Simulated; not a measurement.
# C2H7GaO: a spread of methods and bases

Aim: run C2H7GaO under a spread of inputs, and see what each costs and gives.

The runs use an electronic-structure code, Gaussian basis; the settings change from run to run.

### 1 The molecule

The structure was relaxed beforehand with PBE0-D4 in a triple-zeta def2 set.

SMILES `[CH3][GaH][CH2]O`, 11 atoms, charge 0, spin multiplicity 1.

Atoms are counted from 1 here; the program's logs count them from 0.

Bond lengths: C1–Ga2 1.971 Å, C1–H5 1.092 Å, C1–H6 1.095 Å, C1–H7 1.092 Å, Ga2–C3 1.992 Å, Ga2–H8 1.577 Å, C3–O4 1.423 Å, C3–H9 1.102 Å, C3–H10 1.095 Å, O4–H11 0.959 Å. Angles: Ga2–C1–H5 112.0°, Ga2–C1–H6 109.6°, Ga2–C1–H7 111.4°, H5–C1–H6 107.9°, H5–C1–H7 108.7°, H6–C1–H7 107.0°, C1–Ga2–C3 118.8°, C1–Ga2–H8 121.2°, C3–Ga2–H8 120.0°, Ga2–C3–O4 115.4°, Ga2–C3–H9 110.2°, Ga2–C3–H10 108.1°, O4–C3–H9 111.2°, O4–C3–H10 106.3°, H9–C3–H10 105.0°, C3–O4–H11 108.8°.

As a file:

```
atom     x (Å)     y (Å)     z (Å)
  C1  -1.11574   1.38784  -0.10513
 Ga2   0.38429   0.33238  -0.82752
  C3   0.94835  -1.31738   0.13599
  O4   0.07484  -1.74794   1.17380
  H5  -1.78074   0.78277   0.51443
  H6  -0.72684   2.20283   0.51459
  H7  -1.70125   1.84555  -0.90474
  H8   1.16033   0.79574  -2.11931
  H9   1.98052  -1.20756   0.50488
 H10   0.99136  -2.13749  -0.58829
 H11  -0.14983  -0.99376   1.72171
```

### 2 PBE-QIDH/6-31G*

File in.yaml:

```yaml
crystal:
  periodic: [false, false, false]
  atoms:
    - {symbol: C, position_ang: [-1.115741, 1.387843, -0.105134]}
    - {symbol: Ga, position_ang: [0.384286, 0.332384, -0.827520]}
    - {symbol: C, position_ang: [0.948354, -1.317376, 0.135987]}
    - {symbol: O, position_ang: [0.074836, -1.747937, 1.173796]}
    - {symbol: H, position_ang: [-1.780736, 0.782771, 0.514428]}
    - {symbol: H, position_ang: [-0.726838, 2.202829, 0.514594]}
    - {symbol: H, position_ang: [-1.701253, 1.845547, -0.904740]}
    - {symbol: H, position_ang: [1.160333, 0.795742, -2.119309]}
    - {symbol: H, position_ang: [1.980522, -1.207560, 0.504881]}
    - {symbol: H, position_ang: [0.991360, -2.137487, -0.588294]}
    - {symbol: H, position_ang: [-0.149825, -0.993756, 1.721710]}
basis:
  gaussian: {orbitals: "6-31G*"}
hamiltonian: {xc: {name: PBE-QIDH}}
```

Command:

```bash
dft run in.yaml --threads 4 --pin off --events-out ev --progress --plain --max-ram 10444MiB
```

The log of the run:

```text
Functional definition: PBE-QIDH
  name "PBE-QIDH"
  cite "Brémond, Sancho-García, Pérez-Jiménez & Adamo, J. Chem. Phys. 141, 031101 (2014) doi:10.1063/1.4890314"
  cite "Perdew, Burke & Ernzerhof, Phys. Rev. Lett. 77, 3865 (1996) doi:10.1103/PhysRevLett.77.3865"
  parameter a = 3^(-1/3)
  parameter c = 1/3
  exchange = (1 - a)*pbe_x + a*exact_x
  correlation = (1 - c)*pbe_c + c*(mp2_os + mp2_ss)
948 factors; integrals over basis functions are off by at most 5.7e-4 eV
mean field evaluation 1: about -56571.1539 eV, gradient 4.1e1 eV
mean field evaluation 2: about -56571.1845 eV, gradient 4.1e1 eV
mean field evaluation 4: about -56574.6272 eV, gradient 3.5e0 eV
mean field evaluation 8: about -56574.6515 eV, gradient 6.6e-2 eV
mean field evaluation 16: about -56574.6515 eV, gradient 2.2e-5 eV
mean field -56574.65152556 eV, -2079.0800958883 hartree, gradient 4.1e-6 eV, S^2 0.000000; 0 other end points of the search recorded, 0 dependent functions left out
12 core orbitals not correlated: weight in the atoms' cores, before any rotation towards them, 1.000 or more for the frozen orbitals, at most 0.000 for the correlated occupied ones
reference -56574.65153742 eV, -2079.0800963241 hartree; 17, 17 occupied and 65, 65 virtual orbitals, 948 factors
second order -21.16666146 eV of doubles, -0.00000000 eV of singles
Total energy: -56581.70709124 eV, -2079.3393831446 hartree
```

Wall time 2.5 s (4 threads of Arm Neoverse N1, shared host).

### 3 wPBEh/def2-SVPD

Set apart from the defaults: charge +1, multiplicity 2, density fitting with def2-universal-jkfit, the search for lower states set to off.

in.yaml: that of step 2 with these lines changed.

```diff
@@ -15,3 +15,7 @@
 basis:
-  gaussian: {orbitals: "6-31G*"}
-hamiltonian: {xc: {name: PBE-QIDH}}
+  gaussian: {orbitals: def2-SVPD, fitting: {mean_field: def2-universal-jkfit}}
+total_charge: 1
+magnetization: {spin_polarized: true, initial_magnetization: 1}
+hamiltonian: {xc: {name: wPBEh}}
+scf: {lower_state_search: off}
+output: {forces: true}
```

Same command.

The log of the run:

```text
Functional definition: wPBEh
  name "wPBEh"
  cite "Heyd, Scuseria & Ernzerhof, J. Chem. Phys. 118, 8207 (2003) doi:10.1063/1.1564060"
  cite "Krukau, Vydrov, Izmaylov & Scuseria, J. Chem. Phys. 125, 224106 (2006) doi:10.1063/1.2404663"
  cite "Heyd & Scuseria, J. Chem. Phys. 120, 7274 (2004) doi:10.1063/1.1668634"
  cite "Ernzerhof & Perdew, J. Chem. Phys. 109, 3313 (1998) doi:10.1063/1.476928"
  cite "Perdew, Burke & Ernzerhof, Phys. Rev. Lett. 77, 3865 (1996) doi:10.1103/PhysRevLett.77.3865"
  parent pbe
  parameter a = 0.25
  parameter omega = 0.11/bohr
  exchange = wpbe_x - a*pbe_x_sr(omega) + a*exact_x_sr(omega)
  correlation = pbe_c
these checks for a lower state are left out or cut short: stability, starts, cluster_reference, orbital_swaps, neighbouring_geometries, increment
619 factors; integrals over basis functions are off by at most 3.7e-1 eV
619 factors; integrals over basis functions are off by at most 1.9e-7 eV
mean field evaluation 1: about -56559.7156 eV, gradient 6.8e1 eV
mean field evaluation 2: about -56380.1313 eV, gradient 1.6e2 eV
mean field evaluation 4: about -56580.1427 eV, gradient 2.1e1 eV
mean field evaluation 8: about -56582.4889 eV, gradient 1.1e0 eV
mean field evaluation 16: about -56582.4979 eV, gradient 4.4e-3 eV
mean field -56582.49791942 eV, -2079.3684455440 hartree, gradient 9.3e-6 eV, S^2 0.754647; 0 other end points of the search recorded, 0 dependent functions left out
the calculation of the forces begins
reference -56582.49797021 eV, -2079.3684474105 hartree; 29, 28 occupied and 128, 129 virtual orbitals, 619 factors
Total energy: -56582.49797021 eV, -2079.3684474105 hartree
Atom 0 at    -1.115741     1.387843    -0.105134 Å, force     0.019149    -0.561314     0.678787 eV/Å
Atom 1 at     0.384286     0.332384    -0.827520 Å, force    -0.681102     2.365974    -1.397497 eV/Å
Atom 2 at     0.948354    -1.317376     0.135987 Å, force    -0.887470    -3.556482     2.858862 eV/Å
Atom 3 at     0.074836    -1.747937     1.173796 Å, force     1.098900     1.055261    -2.895175 eV/Å
Atom 4 at    -1.780736     0.782771     0.514428 Å, force    -0.238859    -0.059234     0.145509 eV/Å
Atom 5 at    -0.726838     2.202829     0.514594 Å, force     0.288628     0.111723     0.149583 eV/Å
Atom 6 at    -1.701253     1.845547    -0.904740 Å, force     0.047996    -0.093519    -0.527794 eV/Å
Atom 7 at     1.160333     0.795742    -2.119309 Å, force     0.257430    -0.590839     0.244209 eV/Å
Atom 8 at     1.980522    -1.207560     0.504881 Å, force     0.233713     1.157431     0.142619 eV/Å
Atom 9 at     0.991360    -2.137487    -0.588294 Å, force    -0.284982    -0.029930    -0.438591 eV/Å
Atom 10 at    -0.149825    -0.993756     1.721710 Å, force     0.146598     0.200930     1.039487 eV/Å
Dipole moment:     0.194956    -0.122071     0.305437 e Å
Checks for a lower state left out: stability, starts, cluster_reference, orbital_swaps, neighbouring_geometries, increment
```

Wall time 5 s (4 threads of Arm Neoverse N1, shared host); peak memory 0.38 GiB.

Largest force 4.649 eV/Å, ⟨S²⟩ 0.755.

### 4 B97M-V/STO-3G

Set apart from the defaults: high accuracy.

in.yaml: that of step 3 with these lines changed.

```diff
@@ -15,7 +15,4 @@
 basis:
-  gaussian: {orbitals: def2-SVPD, fitting: {mean_field: def2-universal-jkfit}}
-total_charge: 1
-magnetization: {spin_polarized: true, initial_magnetization: 1}
-hamiltonian: {xc: {name: wPBEh}}
-scf: {lower_state_search: off}
-output: {forces: true}
+  gaussian: {orbitals: STO-3G}
+hamiltonian: {xc: {name: B97M-V}}
+accuracy: high
```

The command is unchanged.

The log of the run:

```text
Functional definition: B97M-V
  name "B97M-V"
  cite "Mardirossian & Head-Gordon, J. Chem. Phys. 142, 074111 (2015) doi:10.1063/1.4907719"
  cite "Becke, J. Chem. Phys. 107, 8554 (1997) doi:10.1063/1.475007"
  cite "Vydrov & Van Voorhis, J. Chem. Phys. 133, 244103 (2010) doi:10.1063/1.3521275"
  # Of w^i u^j: cxij and so on, Table III.
  parameter cx00 = 1.000
  parameter cx01 = 1.308
  parameter cx02 = 1.901
  parameter cx10 = 0.416
  parameter cx11 = 3.070
  parameter css00 = 1.000
  parameter css02 = -1.855
  parameter css10 = -5.668
  parameter css32 = -20.497
  parameter css42 = -20.364
  parameter cos00 = 1.000
  parameter cos01 = 1.573
  parameter cos03 = -6.298
  parameter cos10 = 2.535
  parameter cos32 = -6.427
  parameter b = 6.0
  parameter c = 0.01
  gx(w, u) = cx00 + cx01*u + cx02*u^2 + (cx10 + cx11*u)*w
  gss(w, u) = css00 + css02*u^2 + css10*w + (css32*w^3 + css42*w^4)*u^2
  gos(w, u) = cos00 + cos01*u + cos03*u^3 + cos10*w + cos32*w^3*u^2
  exchange = spin_sum(e_x_unif_s*gx(b97_w, b97_u_x))
  correlation = spin_sum(e_c_pw_mod_same_spin*gss(b97_w, b97_u_same))
      + integral(e_c_pw_mod_opposite_spin*gos(b97_w_opposite, b97_u_opposite)) + vv10(b, c)
723 factors; integrals over basis functions are off by at most 3.8e-9 eV
mean field evaluation 1: about -54864.2607 eV, gradient 4.3e2 eV
mean field evaluation 2: about -55408.2535 eV, gradient 2.1e2 eV
mean field evaluation 4: about -54968.3766 eV, gradient 1.9e2 eV
mean field evaluation 8: about -55877.6421 eV, gradient 1.0e2 eV
mean field evaluation 16: about -55937.4652 eV, gradient 8.0e0 eV
mean field evaluation 32: about -55937.6943 eV, gradient 1.1e-8 eV
mean field evaluation 64: about -55935.6873 eV, gradient 1.4e1 eV
mean field evaluation 96: about -55907.0504 eV, gradient 7.0e1 eV
mean field -55937.70612615 eV, -2055.6727841969 hartree, gradient 6.0e-8 eV, S^2 0.000000; 12 other end points of the search recorded, 0 dependent functions left out
reference -55937.70613014 eV, -2055.6727843435 hartree; 29, 29 occupied and 11, 11 virtual orbitals, 723 factors
Total energy: -55937.70613014 eV, -2055.6727843435 hartree
```

It took 81 s on 4 threads of Arm Neoverse N1, shared host; peak memory 0.46 GiB.

### 5 SPW92/aug-cc-pVDZ

This run has a point charge of 2.00 e beside it.

in.yaml: that of step 4 with these lines changed.

```diff
@@ -15,4 +15,4 @@
 basis:
-  gaussian: {orbitals: STO-3G}
-hamiltonian: {xc: {name: B97M-V}}
-accuracy: high
+  gaussian: {orbitals: aug-cc-pVDZ, point_charges: [{charge: 2.00, position_ang: [6.322, -0.509, -0.814]}]}
+hamiltonian: {xc: {name: SPW92}}
+output: {forces: true}
```

Same command.

The log of the run:

```text
Functional definition: SPW92
  name "SPW92"
  cite "Dirac, Proc. Camb. Phil. Soc. 26, 376 (1930) doi:10.1017/S0305004100016108"
  cite "Slater, Phys. Rev. 81, 385 (1951) doi:10.1103/PhysRev.81.385"
  cite "Perdew & Wang, Phys. Rev. B 45, 13244 (1992) doi:10.1103/PhysRevB.45.13244"
  exchange = slater_x
  correlation = pw_c
1531 factors; their error is unknown
mean field evaluation 1: about -56474.1729 eV, gradient 9.2e1 eV
mean field evaluation 2: about -56359.6116 eV, gradient 2.0e2 eV
mean field evaluation 4: about -56493.5332 eV, gradient 1.3e1 eV
mean field evaluation 8: about -56494.0436 eV, gradient 4.1e-1 eV
mean field evaluation 16: about -56494.0145 eV, gradient 1.3e-3 eV
mean field -56494.01446305 eV, -2076.1167384986 hartree, gradient 1.3e-5 eV, S^2 0.000000; 1 other end points of the search recorded, 0 dependent functions left out
the calculation of the forces begins
reference -56494.01459958 eV, -2076.1167435161 hartree; 29, 29 occupied and 139, 139 virtual orbitals, 1531 factors
Total energy: -56494.01459958 eV, -2076.1167435161 hartree
Atom 0 at    -1.115741     1.387843    -0.105134 Å, force     0.773528    -0.599167    -0.334376 eV/Å
Atom 1 at     0.384286     0.332384    -0.827520 Å, force    -0.791614     0.277751     0.422448 eV/Å
Atom 2 at     0.948354    -1.317376     0.135987 Å, force    -1.216790     0.096091     0.457152 eV/Å
Atom 3 at     0.074836    -1.747937     1.173796 Å, force     0.797951    -0.375763    -1.080738 eV/Å
Atom 4 at    -1.780736     0.782771     0.514428 Å, force    -0.313672    -0.335364     0.304211 eV/Å
Atom 5 at    -0.726838     2.202829     0.514594 Å, force     0.221865     0.406178     0.297960 eV/Å
Atom 6 at    -1.701253     1.845547    -0.904740 Å, force    -0.245357     0.204482    -0.442664 eV/Å
Atom 7 at     1.160333     0.795742    -2.119309 Å, force     0.323285    -0.081985    -0.047605 eV/Å
Atom 8 at     1.980522    -1.207560     0.504881 Å, force     1.052921     0.238317     0.213151 eV/Å
Atom 9 at     0.991360    -2.137487    -0.588294 Å, force    -0.001617    -0.458558    -0.423133 eV/Å
Atom 10 at    -0.149825    -0.993756     1.721710 Å, force    -0.319403     0.683921     0.585597 eV/Å
Dipole moment:    -0.827243     0.401086     0.109896 e Å
```

It took 2.9 s on 4 threads of Arm Neoverse N1, shared host.

Largest force 1.395 eV/Å, dipole 4.45 D.

### 6 LC-wPBE/def2-mTZVP

Options: atoms shaken by 0.03 Å, a grid of angular degree 47, high accuracy, the search for lower states set to full.

File in.yaml:

```yaml
crystal:
  periodic: [false, false, false]
  atoms:
    - {symbol: C, position_ang: [-1.113740, 1.328123, -0.052513]}
    - {symbol: Ga, position_ang: [0.400592, 0.307925, -0.853092]}
    - {symbol: C, position_ang: [0.901444, -1.259692, 0.169643]}
    - {symbol: O, position_ang: [0.066626, -1.753766, 1.214108]}
    - {symbol: H, position_ang: [-1.799841, 0.776004, 0.487657]}
    - {symbol: H, position_ang: [-0.773400, 2.189482, 0.519961]}
    - {symbol: H, position_ang: [-1.718113, 1.840066, -0.874298]}
    - {symbol: H, position_ang: [1.149870, 0.750183, -2.113980]}
    - {symbol: H, position_ang: [1.959379, -1.203752, 0.464245]}
    - {symbol: H, position_ang: [0.956561, -2.123232, -0.623929]}
    - {symbol: H, position_ang: [-0.145466, -0.933102, 1.770318]}
basis:
  gaussian: {orbitals: def2-mTZVP, final_grid: {core_spheres: 20, valence_spheres: 16, degree: 47}}
hamiltonian: {xc: {name: LC-wPBE}}
accuracy: high
scf: {lower_state_search: full}
```

Same command.

The log of the run:

```text
Functional definition: LC-wPBE
  name "LC-wPBE"
  cite "Vydrov & Scuseria, J. Chem. Phys. 125, 234109 (2006) doi:10.1063/1.2409292"
  cite "Heyd & Scuseria, J. Chem. Phys. 120, 7274 (2004) doi:10.1063/1.1668634"
  cite "Ernzerhof & Perdew, J. Chem. Phys. 109, 3313 (1998) doi:10.1063/1.476928"
  cite "Perdew, Burke & Ernzerhof, Phys. Rev. Lett. 77, 3865 (1996) doi:10.1103/PhysRevLett.77.3865"
  parent pbe
  parameter omega = 0.4/bohr
  exchange = pbe_x_sr(omega) + exact_x_lr(omega)
  correlation = pbe_c
2469 factors; integrals over basis functions are off by at most 4.5e-9 eV
657 factors; integrals over basis functions are off by at most 2.4e-9 eV
mean field evaluation 1: about -56597.7021 eV, gradient 6.0e1 eV
mean field evaluation 2: about -56597.6986 eV, gradient 6.0e1 eV
mean field evaluation 4: about -56604.1242 eV, gradient 7.5e0 eV
mean field evaluation 8: about -56604.2134 eV, gradient 3.2e-1 eV
mean field evaluation 16: about -56604.2139 eV, gradient 3.0e-4 eV
mean field -56604.21385378 eV, -2080.1664914124 hartree, gradient 3.9e-8 eV, S^2 0.000000; 0 other end points of the search recorded, 0 dependent functions left out
reference -56604.21385378 eV, -2080.1664914124 hartree; 29, 29 occupied and 90, 90 virtual orbitals, 2469 factors
Total energy: -56604.21385378 eV, -2080.1664914124 hartree
```

Run time: 6 s. Hardware: 4 threads of Arm Neoverse N1, shared host; peak memory 0.45 GiB.

### 7 B3LYP5/STO-3G

This run has coordinates scaled by 1.25, the search for lower states set to off.

File in.yaml:

```yaml
crystal:
  periodic: [false, false, false]
  atoms:
    - {symbol: C, position_ang: [-1.394677, 1.734804, -0.131417]}
    - {symbol: Ga, position_ang: [0.480358, 0.415480, -1.034400]}
    - {symbol: C, position_ang: [1.185442, -1.646720, 0.169984]}
    - {symbol: O, position_ang: [0.093545, -2.184921, 1.467245]}
    - {symbol: H, position_ang: [-2.225920, 0.978463, 0.643036]}
    - {symbol: H, position_ang: [-0.908548, 2.753536, 0.643243]}
    - {symbol: H, position_ang: [-2.126566, 2.306934, -1.130925]}
    - {symbol: H, position_ang: [1.450417, 0.994677, -2.649136]}
    - {symbol: H, position_ang: [2.475652, -1.509449, 0.631101]}
    - {symbol: H, position_ang: [1.239199, -2.671859, -0.735367]}
    - {symbol: H, position_ang: [-0.187281, -1.242195, 2.152138]}
basis:
  gaussian: {orbitals: STO-3G}
hamiltonian: {xc: {name: B3LYP5}}
scf: {lower_state_search: off}
```

Same command.

The log of the run:

```text
Functional definition: B3LYP5
  name "B3LYP5"
  cite "Stephens, Devlin, Chabalowski & Frisch, J. Phys. Chem. 98, 11623 (1994) doi:10.1021/j100096a001"
  cite "Becke, Phys. Rev. A 38, 3098 (1988) doi:10.1103/PhysRevA.38.3098"
  cite "Lee, Yang & Parr, Phys. Rev. B 37, 785 (1988) doi:10.1103/PhysRevB.37.785"
  cite "Vosko, Wilk & Nusair, Can. J. Phys. 58, 1200 (1980) doi:10.1139/p80-159"
  parameter a0 = 0.2
  parameter ax = 0.72
  parameter ac = 0.81
  exchange = (1 - a0 - ax)*slater_x + ax*b88_x + a0*exact_x
  correlation = (1 - ac)*vwn5_c + ac*lyp_c
these checks for a lower state are left out or cut short: stability, starts, cluster_reference, orbital_swaps, neighbouring_geometries, increment
473 factors; integrals over basis functions are off by at most 7.6e-5 eV
mean field evaluation 1: about -54711.4228 eV, gradient 2.6e2 eV
mean field evaluation 2: about -55326.4286 eV, gradient 1.5e2 eV
mean field evaluation 4: about -55419.9559 eV, gradient 1.2e2 eV
mean field evaluation 8: about -55130.8092 eV, gradient 3.6e2 eV
mean field evaluation 16: about -55925.3875 eV, gradient 1.9e0 eV
mean field evaluation 32: about -55925.2588 eV, gradient 7.2e-3 eV
mean field -55925.25888086 eV, -2055.2153563695 hartree, gradient 3.2e-6 eV, S^2 0.000000; 0 other end points of the search recorded, 0 dependent functions left out
reference -55925.25910171 eV, -2055.2153644857 hartree; 29, 29 occupied and 11, 11 virtual orbitals, 473 factors
Total energy: -55925.25910171 eV, -2055.2153644857 hartree
Checks for a lower state left out: stability, starts, cluster_reference, orbital_swaps, neighbouring_geometries, increment
```

Run time: 2.3 s. Hardware: 4 threads of Arm Neoverse N1, shared host.

### 8 HSE06/aug-cc-pVTZ

Options: density fitting with def2-universal-jkfit, D4 dispersion.

File in.yaml:

```yaml
crystal:
  periodic: [false, false, false]
  atoms:
    - {symbol: C, position_ang: [-1.115741, 1.387843, -0.105134]}
    - {symbol: Ga, position_ang: [0.384286, 0.332384, -0.827520]}
    - {symbol: C, position_ang: [0.948354, -1.317376, 0.135987]}
    - {symbol: O, position_ang: [0.074836, -1.747937, 1.173796]}
    - {symbol: H, position_ang: [-1.780736, 0.782771, 0.514428]}
    - {symbol: H, position_ang: [-0.726838, 2.202829, 0.514594]}
    - {symbol: H, position_ang: [-1.701253, 1.845547, -0.904740]}
    - {symbol: H, position_ang: [1.160333, 0.795742, -2.119309]}
    - {symbol: H, position_ang: [1.980522, -1.207560, 0.504881]}
    - {symbol: H, position_ang: [0.991360, -2.137487, -0.588294]}
    - {symbol: H, position_ang: [-0.149825, -0.993756, 1.721710]}
basis:
  gaussian: {orbitals: aug-cc-pVTZ, fitting: {mean_field: def2-universal-jkfit}}
hamiltonian: {xc: {name: HSE06}, dispersion: d4}
output: {forces: true}
```

Same command.

The log of the run:

```text
Functional definition: HSE06
  name "HSE06"
  cite "Heyd, Scuseria & Ernzerhof, J. Chem. Phys. 118, 8207 (2003) doi:10.1063/1.1564060"
  cite "Krukau, Vydrov, Izmaylov & Scuseria, J. Chem. Phys. 125, 224106 (2006) doi:10.1063/1.2404663"
  cite "Heyd & Scuseria, J. Chem. Phys. 120, 7274 (2004) doi:10.1063/1.1668634"
  cite "Ernzerhof & Perdew, J. Chem. Phys. 109, 3313 (1998) doi:10.1063/1.476928"
  cite "Perdew, Burke & Ernzerhof, Phys. Rev. Lett. 77, 3865 (1996) doi:10.1103/PhysRevLett.77.3865"
  parent pbe
  parameter a = 0.25
  parameter omega = 0.11/bohr
  # The whole range is PBE's own exchange, as in plane waves. The composition of these papers is wPBEh.
  exchange = pbe_x - a*pbe_x_sr(omega) + a*exact_x_sr(omega)
  correlation = pbe_c
619 factors; integrals over basis functions are off by at most 1.1e0 eV
619 factors; integrals over basis functions are off by at most 1.3e-6 eV
mean field evaluation 1: about -56589.5505 eV, gradient 8.1e1 eV
mean field evaluation 2: about -56572.5321 eV, gradient 1.1e2 eV
mean field evaluation 4: about -56603.0645 eV, gradient 8.3e0 eV
mean field evaluation 8: about -56603.1900 eV, gradient 1.2e-1 eV
mean field -56603.19003798 eV, -2080.1288668757 hartree, gradient 7.9e-5 eV, S^2 0.000000; 0 other end points of the search recorded, 0 dependent functions left out
the calculation of the forces begins
reference -56603.19010240 eV, -2080.1288692430 hartree; 29, 29 occupied and 329, 329 virtual orbitals, 619 factors
Total energy: -56603.33783474 eV, -2080.1342983062 hartree
Atom 0 at    -1.115741     1.387843    -0.105134 Å, force    -0.007662     0.004416    -0.001678 eV/Å
Atom 1 at     0.384286     0.332384    -0.827520 Å, force     0.005857     0.025221    -0.014451 eV/Å
Atom 2 at     0.948354    -1.317376     0.135987 Å, force     0.045698     0.000584    -0.063825 eV/Å
Atom 3 at     0.074836    -1.747937     1.173796 Å, force    -0.015218     0.049191     0.075512 eV/Å
Atom 4 at    -1.780736     0.782771     0.514428 Å, force     0.009064     0.015722    -0.006758 eV/Å
Atom 5 at    -0.726838     2.202829     0.514594 Å, force    -0.005360    -0.016027    -0.011877 eV/Å
Atom 6 at    -1.701253     1.845547    -0.904740 Å, force     0.010986    -0.007961     0.012563 eV/Å
Atom 7 at     1.160333     0.795742    -2.119309 Å, force    -0.012036    -0.012861     0.024247 eV/Å
Atom 8 at     1.980522    -1.207560     0.504881 Å, force    -0.028012    -0.006007    -0.004375 eV/Å
Atom 9 at     0.991360    -2.137487    -0.588294 Å, force     0.001253     0.010670     0.015275 eV/Å
Atom 10 at    -0.149825    -0.993756     1.721710 Å, force    -0.004568    -0.062949    -0.024633 eV/Å
Dipole moment:     0.023318     0.299341     0.017126 e Å
```

It took 14 s on 4 threads of Arm Neoverse N1, shared host; peak memory 1.3 GiB.

Largest force 0.091 eV/Å, dipole 1.44 D.

(Continued in part 2 of 2.)
